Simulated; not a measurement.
# Ta5Ru: a closer look at a trial structure, part 3 of 3

This session takes a relaxed cell of Ta5Ru and sets out to see whether it has a gap, which orbitals make up the states near it and how charge is shared, tighten the relaxation and compute its phonons.

DFT PBE, scalar-relativistic, plane waves, PAW.

## Step 4: A further run, with the input changed

input.yaml

```yaml
crystal:
  lattice:
    - [3.2456256302, 0.0, 0.0]
    - [0.0, 3.2456256302, 0.0]
    - [0.0, 0.0, 9.9456124184]
  atoms:
    - { symbol: Ta, position: [0.0, 0.0, 0.1697799265] }
    - { symbol: Ta, position: [0.5, 0.5, 0.3413717461] }
    - { symbol: Ta, position: [0.5, 0.5, 0.6586282539] }
    - { symbol: Ta, position: [0.0, 0.0, 0.8302200735] }
    - { symbol: Ta, position: [0.5, 0.5, 0.0] }
    - { symbol: Ru, position: [0.0, 0.0, 0.5] }
basis:
  ecutwfc: 420
kpoints:
  mp_grid: { grid: [12, 12, 4] }
hamiltonian:
  xc: pbe
scf:
  occupations: { method: fermi_dirac, width: 0.15 }
  max_iter: 50
output:
  forces: true
  eigenvalues: true
  stress: true
total_charge: -6
```

Run with:

```
dft run input.yaml --threads 1 --pin off --max-ram 2560MiB --backend cpu --events-out ev --progress --plain --runs-dir out
```

Output, shortened:

```text
Warning: RAYON_NUM_THREADS=1 ignored (pool sized by the plan → 1); use --threads N
band count auto-derived: 54 (N_el = 87.0; filled up to band 44; 53 by the electrons, moments and atoms)
[...]
Pseudopotentials: kind: paw
Pseudopotential: Ta, paw, valence charge 13, recommended cutoff 420 eV (normal), Ta.paw
Pseudopotential: Ru, paw, valence charge 16, recommended cutoff 420 eV (normal), Ru.paw
Functional definition: PBE
[...]
Crystal: 6 atoms, lattice volume = 104.768 Å³
[...]
  atom   3  Ta     0.00000000     0.00000000     0.96825085
  atom   4  Ta    -0.00000000     0.00000000    -0.41658803
  atom   5  Ta     0.00000000    -0.00000000     0.00000000
  atom   6  Ru     0.00000000    -0.00000000     0.00000000
[...]
--- Stress (GPa, compression-positive) ---
      -40.156814       0.000000       0.000000
        0.000000     -40.156814       0.000000
        0.000000       0.000000     -50.861748
  P = ⅓ Tr σ = -43.7251 GPa (-437.251 kbar)
--- Band table (eV; the first three rows and the last of 84) ---
[...]
```

Run time: 30 s. Hardware: 1 thread of Intel Xeon Platinum 8259CL at 2.50GHz (Skylake/Cascade Lake), shared host; peak memory 0.64 GiB.

## Step 5: A look at that input

The program finished normally. It gives a pressure of -44 GPa, far from the sound run.

In the input, total_charge is -6. With this charge the calculation describes a differently charged system.

To undo it: delete total_charge (the default then holds).

| run | ending | energy change | pressure (GPa) | gap (eV) | force (eV/Å) | cycles | time |
| --- | --- | --- | --- | --- | --- | --- | --- |
| step 3 | converged | - | 0.0 | 0.00 | 0.00 | 43 | 2.6 min |
| altered | converged | not comparable | -43.7 | 0.00 | 0.97 | 10 | 30 s |

A change of charge puts the total energy on another scale; the pressure goes from 0.0 to -43.7 GPa and the largest force goes from 0.00 to 0.97 eV/Å. A charged periodic cell is neutralised by a uniform background, so its energy and pressure also depend on the cell's size.

## Step 6: Force constants and dispersion

input.yaml

```yaml
crystal:
  lattice:
    - [3.2456256302, 0.0, 0.0]
    - [0.0, 3.2456256302, 0.0]
    - [0.0, 0.0, 9.9456124184]
  atoms:
    - { symbol: Ta, position: [0.0, 0.0, 0.1697799265] }
    - { symbol: Ta, position: [0.5, 0.5, 0.3413717461] }
    - { symbol: Ta, position: [0.5, 0.5, 0.6586282539] }
    - { symbol: Ta, position: [0.0, 0.0, 0.8302200735] }
    - { symbol: Ta, position: [0.5, 0.5, 0.0] }
    - { symbol: Ru, position: [0.0, 0.0, 0.5] }
basis:
  ecutwfc: 420
kpoints:
  mp_grid: { grid: [12, 12, 4] }
hamiltonian:
  xc: pbe
scf:
  occupations: { method: fermi_dirac, width: 0.15 }
output:
  eigenvalues: true
phonons:
  method: dfpt
  eigenvectors: true
  qmesh: [2, 2, 1]
  temperatures: { t_max: 1000, t_step: 100 }
  qpath:
    path:
      - [[0.0, 0.0, 0.0], [0.0, 0.5, 0.0], [0.5, 0.5, 0.0], [0.0, 0.0, 0.0], [0.0, 0.0, 0.5], [0.0, 0.5, 0.5], [0.5, 0.5, 0.5], [0.0, 0.0, 0.5]]
      - [[0.0, 0.5, 0.0], [0.0, 0.5, 0.5]]
      - [[0.5, 0.5, 0.0], [0.5, 0.5, 0.5]]
    npoints: 8
```

Run with:

```
dft run input.yaml --threads 1 --pin off --max-ram 2560MiB --backend cpu --events-out ev --progress --plain --runs-dir out
```

Output:

```text
Warning: RAYON_NUM_THREADS=1 ignored (pool sized by the plan → 1); use --threads N
band count auto-derived: 50 (N_el = 81.0; filled up to band 41; 49 by the electrons, moments and atoms)
[... 9 set-up lines as earlier in the session ...]
Crystal: 6 atoms, lattice volume = 104.768 Å³
Basis set: ecut = 420 eV, 2073 PW (Γ), exchange–correlation on 48×48×144 points (8 copies of the dense FFT grid, shifted against one another)
Bands: 50, of which v1, the nominal top of the filled ones, is band 41 counted from 1 (40 counted from 0)
[... 1 set-up line as earlier in the session ...]
k-points: 84 of 576
[... 8 set-up lines as earlier in the session ...]
SCF iter   1: F=—  HF=-55541.281753 eV  |F-HF|=—  |Δ(HF+E_count)|=         —  Δρ=1.09e-2  dr2=1.12e0  ethr=1.77e-3  ⟨swp⟩=4.1  Hψ=13459  notcnv=0
preconditioner: auto → Kerker (q_TF=auto, 2.614 Å⁻¹)  [metal: Δε(μ)=0.006 eV  Ē_g=4.603 eV  σ=0.150 eV  W_gap=0.01  n_scr=28 (ndim 8)  ℏωp=20.8 eV  f_vac=0.000  D(μ)=4.39/eV (n_scr^D=40)]
SCF iter   2: F=—  HF=-55541.243711 eV  |F-HF|=—  |Δ(HF+E_count)|=   3.80e-2  Δρ=5.54e-3  dr2=3.56e-1  ethr=1.38e-3  ⟨swp⟩=1.0  Hψ=4872  notcnv=0
SCF iter   3: F=—  HF=-55541.226251 eV  |F-HF|=—  |Δ(HF+E_count)|=   1.75e-2  Δρ=7.96e-4  dr2=1.32e-3  ethr=4.39e-4  ⟨swp⟩=1.3  Hψ=4233  notcnv=0
SCF iter   4: F=—  HF=-55541.226238 eV  |F-HF|=—  |Δ(HF+E_count)|=   1.26e-5  Δρ=1.60e-4  dr2=9.82e-5  ethr=1.63e-6  ⟨swp⟩=2.0  Hψ=5678  notcnv=0
SCF iter   5: F=—  HF=-55541.226232 eV  |F-HF|=—  |Δ(HF+E_count)|=   6.00e-6  Δρ=3.67e-5  dr2=6.01e-6  ethr=1.21e-7  ⟨swp⟩=1.3  Hψ=4301  notcnv=0
SCF iter   6: F=—  HF=-55541.226232 eV  |F-HF|=—  |Δ(HF+E_count)|=   5.03e-8  Δρ=7.12e-6  dr2=6.67e-8  ethr=7.42e-9  ⟨swp⟩=2.1  Hψ=6590  notcnv=0
SCF iter   7: F=—  HF=-55541.226232 eV  |F-HF|=—  |Δ(HF+E_count)|=   6.97e-9  Δρ=1.51e-6  dr2=3.44e-9  ethr=8.23e-11  ⟨swp⟩=2.1  Hψ=6938  notcnv=0
SCF iter   8: F=—  HF=-55541.226232 eV  |F-HF|=—  |Δ(HF+E_count)|=  4.37e-10  Δρ=2.75e-7  dr2=2.05e-10  ethr=4.25e-12  ⟨swp⟩=2.0  Hψ=5680  notcnv=0
SCF iter   9: F=-55541.226232 eV  HF=-55541.226232 eV  |F-HF|=1.46e-11  |Δ(HF+E_count)|=  1.46e-11  Δρ=6.56e-8  dr2=4.43e-12  ethr=1.00e-12  ⟨swp⟩=6.5  Hψ=21502  notcnv=0
SCF 1 converged in 9 iterations: F = -55541.226232 eV  dr2 = 4.43e-12
phonons: the bands overlap, so this run is a metal and interpolates without the dipole-dipole term. If the crystal is really an insulator or semiconductor, its LO-TO splitting is missing
NSCF: frozen V_eff on 84 k-points
NSCF: frozen V_eff on 147 k-points
DFPT response loops at q = (0, 0, 0) (fractional): preconditioner auto → Kerker (q_TF=auto, 2.614 Å⁻¹) (partly filled bands, converged f_vac=0.000); β = 1.00, the filter's whole step (`scf.mixing.beta` (0.50) is not read by the response loops under this deck's `scf.mixing.preconditioner`; to damp them name `kerker` or `kerker_dos`, under which they read `scf.mixing.beta`, and type it under 1.00, their step now; both keys bind the ground state too); Broyden in place of MSR1
NSCF: frozen V_eff on 294 k-points
DFPT response loops at q = (0, -0.5, 0) (fractional): mixed as the last ones told, above
phonons.qmesh, q = [0.0000, -0.5000, 0.0000]: its response loops start from zero, take more passes and end by a threshold: the memory limit or budget leaves too little room for the subspace of the ground state's own states beside the solves, or none could be made (phonons.method)
NSCF: frozen V_eff on 294 k-points
DFPT response loops at q = (-0.5, -0.5, 0) (fractional): mixed as the last ones told, above
phonons.qmesh, q = [-0.5000, -0.5000, 0.0000]: its response loops start from zero, take more passes and end by a threshold: the memory limit or budget leaves too little room for the subspace of the ground state's own states beside the solves, or none could be made (phonons.method)
```

Run time: 41 min. Hardware: 1 thread of Intel Xeon Platinum 8259CL at 2.50GHz (Skylake/Cascade Lake), shared host.

Time ran out before the run ended; nothing from it is used below.

## Step 7: Zone-centre modes

Changes to input.yaml since step 6:

```diff
@@ -25,9 +25 @@
   eigenvectors: true
-  qmesh: [2, 2, 1]
-  temperatures: { t_max: 1000, t_step: 100 }
-  qpath:
-    path:
-      - [[0.0, 0.0, 0.0], [0.0, 0.5, 0.0], [0.5, 0.5, 0.0], [0.0, 0.0, 0.0], [0.0, 0.0, 0.5], [0.0, 0.5, 0.5], [0.5, 0.5, 0.5], [0.0, 0.0, 0.5]]
-      - [[0.0, 0.5, 0.0], [0.0, 0.5, 0.5]]
-      - [[0.5, 0.5, 0.0], [0.5, 0.5, 0.5]]
-    npoints: 8
```

Run with:

```
dft run input.yaml --threads 1 --pin off --max-ram 2560MiB --backend cpu --events-out ev --progress --plain --runs-dir out
```

Output:

```text
Warning: RAYON_NUM_THREADS=1 ignored (pool sized by the plan → 1); use --threads N
band count auto-derived: 50 (N_el = 81.0; filled up to band 41; 49 by the electrons, moments and atoms)
zone centre: on kpoints.mp_grid the ground state, and the responses unless they are solved on pairs of k-points, stand on 147 of the mesh's 576 k-points, reduced under 4 symmetry operations, with k and −k counted as one. Each operation leaves every solved displacement unchanged or reverses it
[... 9 set-up lines as earlier in the session ...]
Crystal: 6 atoms, lattice volume = 104.768 Å³
Basis set: ecut = 420 eV, 2073 PW (Γ), exchange–correlation on 48×48×144 points (8 copies of the dense FFT grid, shifted against one another)
Bands: 50, of which v1, the nominal top of the filled ones, is band 41 counted from 1 (40 counted from 0)
[... 1 set-up line as earlier in the session ...]
k-points: 147 of 576 (irreducible under 4 space group operations, time reversal used)
[... 8 set-up lines as earlier in the session ...]
SCF iter   1: F=—  HF=-55541.281787 eV  |F-HF|=—  |Δ(HF+E_count)|=         —  Δρ=1.09e-2  dr2=1.12e0  ethr=1.77e-3  ⟨swp⟩=4.1  Hψ=23528  notcnv=0
preconditioner: auto → Kerker (q_TF=auto, 2.614 Å⁻¹)  [metal: Δε(μ)=0.006 eV  Ē_g=4.603 eV  σ=0.150 eV  W_gap=0.01  n_scr=28 (ndim 8)  ℏωp=20.8 eV  f_vac=0.000  D(μ)=4.39/eV (n_scr^D=40)]
SCF iter   2: F=—  HF=-55541.243717 eV  |F-HF|=—  |Δ(HF+E_count)|=   3.81e-2  Δρ=5.54e-3  dr2=3.56e-1  ethr=1.38e-3  ⟨swp⟩=1.0  Hψ=8526  notcnv=0
SCF iter   3: F=—  HF=-55541.226254 eV  |F-HF|=—  |Δ(HF+E_count)|=   1.75e-2  Δρ=7.96e-4  dr2=1.32e-3  ethr=4.39e-4  ⟨swp⟩=1.3  Hψ=7407  notcnv=0
SCF iter   4: F=—  HF=-55541.226241 eV  |F-HF|=—  |Δ(HF+E_count)|=   1.34e-5  Δρ=1.60e-4  dr2=9.80e-5  ethr=1.63e-6  ⟨swp⟩=2.0  Hψ=9895  notcnv=0
SCF iter   5: F=—  HF=-55541.226233 eV  |F-HF|=—  |Δ(HF+E_count)|=   8.02e-6  Δρ=3.66e-5  dr2=6.01e-6  ethr=1.21e-7  ⟨swp⟩=1.4  Hψ=7654  notcnv=0
SCF iter   6: F=—  HF=-55541.226232 eV  |F-HF|=—  |Δ(HF+E_count)|=   4.69e-7  Δρ=7.11e-6  dr2=6.66e-8  ethr=7.43e-9  ⟨swp⟩=2.1  Hψ=11389  notcnv=0
SCF iter   7: F=—  HF=-55541.226232 eV  |F-HF|=—  |Δ(HF+E_count)|=   6.58e-9  Δρ=1.50e-6  dr2=3.29e-9  ethr=8.22e-11  ⟨swp⟩=2.1  Hψ=12181  notcnv=0
SCF iter   8: F=—  HF=-55541.226232 eV  |F-HF|=—  |Δ(HF+E_count)|=  4.80e-10  Δρ=2.88e-7  dr2=2.46e-10  ethr=4.06e-12  ⟨swp⟩=2.0  Hψ=10148  notcnv=0
SCF iter   9: F=-55541.226232 eV  HF=-55541.226232 eV  |F-HF|=2.18e-11  |Δ(HF+E_count)|=  1.46e-11  Δρ=7.20e-8  dr2=4.89e-12  ethr=1.00e-12  ⟨swp⟩=6.4  Hψ=37606  notcnv=0
SCF 1 converged in 9 iterations: F = -55541.226232 eV  dr2 = 4.89e-12
DFPT response loops at Γ: preconditioner auto → Kerker (q_TF=auto, 2.614 Å⁻¹) (partly filled bands, converged f_vac=0.000); β = 1.00, the filter's whole step (`scf.mixing.beta` (0.50) is not read by the response loops under this deck's `scf.mixing.preconditioner`; to damp them name `kerker` or `kerker_dos`, under which they read `scf.mixing.beta`, and type it under 1.00, their step now; both keys bind the ground state too); Broyden in place of MSR1
the response loops of the zone centre start from zero, take more passes and end by a threshold: the memory limit or budget leaves too little room for the subspace of the ground state's own states beside the solves, or none could be made (phonons.method)
```

Run time: 14 min. Hardware: 1 thread of Intel Xeon Platinum 8259CL at 2.50GHz (Skylake/Cascade Lake), shared host.

The run hit its time limit, so its numbers aren't used.

## Step 8: What came out

What follows sums up all 3 parts.

| quantity | value |
| --- | --- |
| gap | none (metal) |
| states at the Fermi level | 4.55 per eV per cell |
| Bader charges | Ta +0.03 to +0.51, Ru -1.14 e |

What this shows: There is no gap at this level. Of the projected weight within 0.25 eV of the Fermi level, the largest part is Ta 5d (82 %). Charge transfer between the atoms is strong (Bader charges up to 1.1 e). Spin-orbit coupling is left out, which matters for the bands of Ta.
